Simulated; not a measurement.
**CH₃FMoOS: inputs that go wrong**

Aim: try 3 inputs for CH₃FMoOS as typed, read how each ends, and find what has to change.

Program: an electronic-structure code, Gaussian basis. Level of theory: the settings change from run to run. These are calculated values, not measurements.

### 1 The relaxed structure

The geometry comes from an earlier relaxation with PBE0-D4 in a triple-zeta def2 set; it is a stationary point, not always the lowest conformer. Mo takes a core potential in def2 sets; no spin-orbit term is included.

SMILES `[CH3][Mo](=[O])([F])=[S]`, 8 atoms, charge 0, spin multiplicity 1.

Atoms are counted from 1 here; the program's logs count them from 0.

Bond lengths: C1–Mo2 2.085 Å, C1–H6 1.090 Å, C1–H7 1.096 Å, C1–H8 1.093 Å, Mo2–O3 1.664 Å, Mo2–F4 1.842 Å, Mo2–S5 2.101 Å. Angles: Mo2–C1–H6 111.8°, Mo2–C1–H7 106.6°, Mo2–C1–H8 109.0°, H6–C1–H7 109.4°, H6–C1–H8 109.6°, H7–C1–H8 110.5°, C1–Mo2–O3 104.2°, C1–Mo2–F4 110.1°, C1–Mo2–S5 104.2°, O3–Mo2–F4 114.7°, O3–Mo2–S5 109.0°, F4–Mo2–S5 113.8°.

### 2 Attempt 1

Input file in.yaml:

```yaml
crystal:
  periodic: [false, false, false]
  atoms:
    - {symbol: C, position_ang: [-0.392288, 0.900800, 0.473992]}
    - {symbol: Mo, position_ang: [0.303322, -0.864651, -0.390491]}
    - {symbol: O, position_ang: [-0.950293, -1.362086, -1.364430]}
    - {symbol: F, position_ang: [0.781765, -2.066636, 0.920976]}
    - {symbol: S, position_ang: [1.906562, -0.247848, -1.599791]}
    - {symbol: H, position_ang: [-0.705727, 1.624017, -0.279580]}
    - {symbol: H, position_ang: [-1.252596, 0.626758, 1.094834]}
    - {symbol: h, position_ang: [0.401356, 1.332445, 1.088691]}
basis:
  gaussian: {orbitals: def2-TZVP, fitting: {mean_field: def2-universal-jkfit}}
hamiltonian: {xc: {name: B3LYP5}}
accuracy: high
```

Launch:

```bash
> dft run in.yaml --threads 4 --pin off --events-out ev --progress --plain --max-ram 10444MiB
```

The program printed:

```text
Error: YAML parse error: error: line 11 column 16: `h` is not an element symbol (H … Og, case-exact)
  --> <input>:11:16
   |
 9 |     - {symbol: H, position_ang: [-0.705727, 1.624017, -0.279580]}
10 |     - {symbol: H, position_ang: [-1.252596, 0.626758, 1.094834]}
11 |     - {symbol: h, position_ang: [0.401356, 1.332445, 1.088691]}
   |                ^ `h` is not an element symbol (H … Og, case-exact)
12 | basis:
13 |   gaussian: {orbitals: def2-TZVP, fitting: {mean_field: def2-universal-jkfit}}
   |
```

Run time: 0.05 s. Hardware: 4 threads of Arm Neoverse V2, shared host.

Diagnosis: Refused before any calculation. An element symbol is wrong. To mend it, correct the symbol.

### 3 Attempt 2

Input file in.yaml:

```yaml
crystal:
  periodic: [false, false, false]
  atoms:
    - {symbol: C, position_ang: [-0.392288, 0.900800, 0.473992]}
    - {symbol: Mo, position_ang: [0.303322, -0.864651, -0.390491]}
    - {symbol: O, position_ang: [-0.950293, -1.362086, -1.364430]}
    - {symbol: F, position_ang: [0.781765, -2.066636, 0.920976]}
    - {symbol: S, position_ang: [1.906562, -0.247848, -1.599791]}
    - {symbol: H, position_ang: [-0.705727, 1.624017, -0.279580]}
    - {symbol: H, position_ang: [-1.252596, 0.626758, 1.094834]}
    - {symbol: H, position_ang: [0.401356, 1.332445, 1.088691]}
basis:
  gaussian: {orbitals: x2c-TZVPPall, final_grid: {core_spheres: 8, valence_spheres: 7, degree: 23}}
magnetization: {spin_polarized: true, initial_magnetization: 6}
hamiltonian: {xc: {name: r2SCAN0}}
accuracy: high
output: {forces: true}
```

Same command.

The program printed, shortened:

```text
Functional definition: r2SCAN0
  name "r2SCAN0"
  cite "Bursch, Neugebauer, Ehlert & Grimme, J. Chem. Phys. 156, 134105 (2022) doi:10.1063/5.0086040"
  cite "Furness, Kaplan, Ning, Perdew & Sun, J. Phys. Chem. Lett. 11, 8208 (2020) doi:10.1021/acs.jpclett.0c02405"
  cite "Furness, Kaplan, Ning, Perdew & Sun, J. Phys. Chem. Lett. 11, 9248 (2020) doi:10.1021/acs.jpclett.0c03077"
  parent r2scan
[...]
4295 factors; integrals over basis functions are off by at most 3.6e-8 eV
[...]
mean field -126874.53282498 eV, -4662.5530826710 hartree, gradient 2.5e-8 eV, S^2 12.031351; 6 other end points of the search recorded, 0 dependent functions left out
[...]
reference -126874.53283276 eV, -4662.5530829567 hartree; 45, 39 occupied and 211, 217 virtual orbitals, 4295 factors
Total energy: -126874.53283276 eV, -4662.5530829567 hartree
Relativity: scalar
Atom 0 at    -0.392288     0.900800     0.473992 Å, force    -2.964207     5.653451     3.428293 eV/Å
Atom 1 at     0.303322    -0.864651    -0.390491 Å, force     0.617037    -3.209947     5.662628 eV/Å
Atom 2 at    -0.950293    -1.362086    -1.364430 Å, force    -5.461252    -1.609228    -4.749773 eV/Å
Atom 3 at     0.781765    -2.066636     0.920976 Å, force     0.860664    -1.086935     1.704795 eV/Å
Atom 4 at     1.906562    -0.247848    -1.599791 Å, force     6.115903     1.947499    -4.930470 eV/Å
Atom 5 at    -0.705727     1.624017    -0.279580 Å, force     0.209381    -0.509799    -0.610601 eV/Å
Atom 6 at    -1.252596     0.626758     1.094834 Å, force     0.203569    -0.532695    -0.234125 eV/Å
Atom 7 at     0.401356     1.332445     1.088691 Å, force     0.418905    -0.652347    -0.270746 eV/Å
Dipole moment:    -0.001115     1.021779     0.188867 e Å
```

It took 60 s on 4 threads of Arm Neoverse V2, shared host; peak memory 2.4 GiB.

Diagnosis: The run converged, but a converged run isn't a right one. The spin is set far too high for this molecule. It asks for 6 unpaired electrons; the ground state has 0. Its energy belongs to an excited spin state, not the ground state. Cure: set initial_magnetization back to that of the ground state.

### 4 Attempt 3

Input file in.yaml:

```yaml
crystal:
  periodic: [false, false, false]
  atoms:
    - {symbol: C, position_ang: [-0.406504, 1.020982, 0.394795]}
    - {symbol: Mo, position_ang: [0.271222, -0.903761, -0.458359]}
    - {symbol: O, position_ang: [-0.977108, -1.285714, -1.453250]}
    - {symbol: F, position_ang: [0.730030, -1.987377, 1.019813]}
    - {symbol: S, position_ang: [1.915525, -0.326092, -1.632174]}
    - {symbol: H, position_ang: [-0.695252, 1.592841, -0.294522]}
    - {symbol: H, position_ang: [-1.375526, 0.605968, 1.304182]}
    - {symbol: H, position_ang: [0.291096, 1.434552, 0.976625]}
basis:
  gaussian: {orbitals: STO-3G}
hamiltonian: {xc: {name: rPW86-PBE}, dispersion: d4}
relax: {f_tol: 0.001, max_steps: 1}
output: {forces: true}
```

Launched as before.

The program printed:

```text
Functional definition: rPW86-PBE
  name "rPW86-PBE"
  cite "Murray, Lee & Langreth, J. Chem. Theory Comput. 5, 2754 (2009) doi:10.1021/ct900365q"
  cite "Perdew, Burke & Ernzerhof, Phys. Rev. Lett. 77, 3865 (1996) doi:10.1103/PhysRevLett.77.3865"
  parent pbe
  exchange = rpw86_x
  correlation = pbe_c
744 factors; integrals over basis functions are off by at most 1.1e-4 eV
mean field evaluation 1: about -123679.6194 eV, gradient 5.3e1 eV
mean field evaluation 2: about -123487.1346 eV, gradient 2.4e2 eV
mean field evaluation 4: about -123685.5649 eV, gradient 2.3e1 eV
mean field evaluation 8: about -123686.9040 eV, gradient 2.0e0 eV
mean field evaluation 16: about -123686.8127 eV, gradient 4.6e-4 eV
mean field -123686.81266291 eV, -4545.4065274293 hartree, gradient 8.3e-5 eV, S^2 0.000000; 0 other end points of the search recorded, 0 dependent functions left out
the calculation of the forces begins
reference -123686.81273089 eV, -4545.4065299272 hartree; 42, 42 occupied and 12, 12 virtual orbitals, 744 factors
relax step   1: F+E_penalty+E_count = -123687.07365788 eV  Δ(F+E_penalty+E_count) = +0.000e0 eV  max|allowed force component| = 1.151e1 eV/Å  Δτ_max = 0.0000 Å  (28 SCF iters, accepted)
Error: geometry relaxation did not converge after 1 steps: max|allowed force component| = 1.15e1 eV/Å (threshold 1.0e-3). Raise `relax.max_steps` over both its present limit and 1, loosen `relax.f_tol`, or start from a geometry closer to equilibrium. Where this run's directory can be resumed (`checkpoint.write`), a resume goes on for up to `relax.max_steps` more
```

It took 1.9 s on 4 threads of Arm Neoverse V2, shared host.

What is wrong: The run did not converge. The relaxation is allowed too few steps for its threshold. The start was also shaken off the relaxed geometry, so there is far to go. Cure: raise relax.max_steps.

### 5 How the tries ended

```tsv
attempt	level	ended	cause	time
1	B3LYP5/def2-TZVP	refused	an element symbol is wrong	0.05 s
2	r2SCAN0/x2c-TZVPPall	converged	the spin is set far too high for this molecule	60 s
3	rPW86-PBE/STO-3G	not converged	the relaxation is allowed too few steps for its threshold	1.9 s
```

In words: 1 refused, 1 converged, 1 not converged. A refusal costs next to no computing time. The dangerous case is the input that converges on a wrong geometry, charge, spin, basis or grid: often only a look at the input shows it.
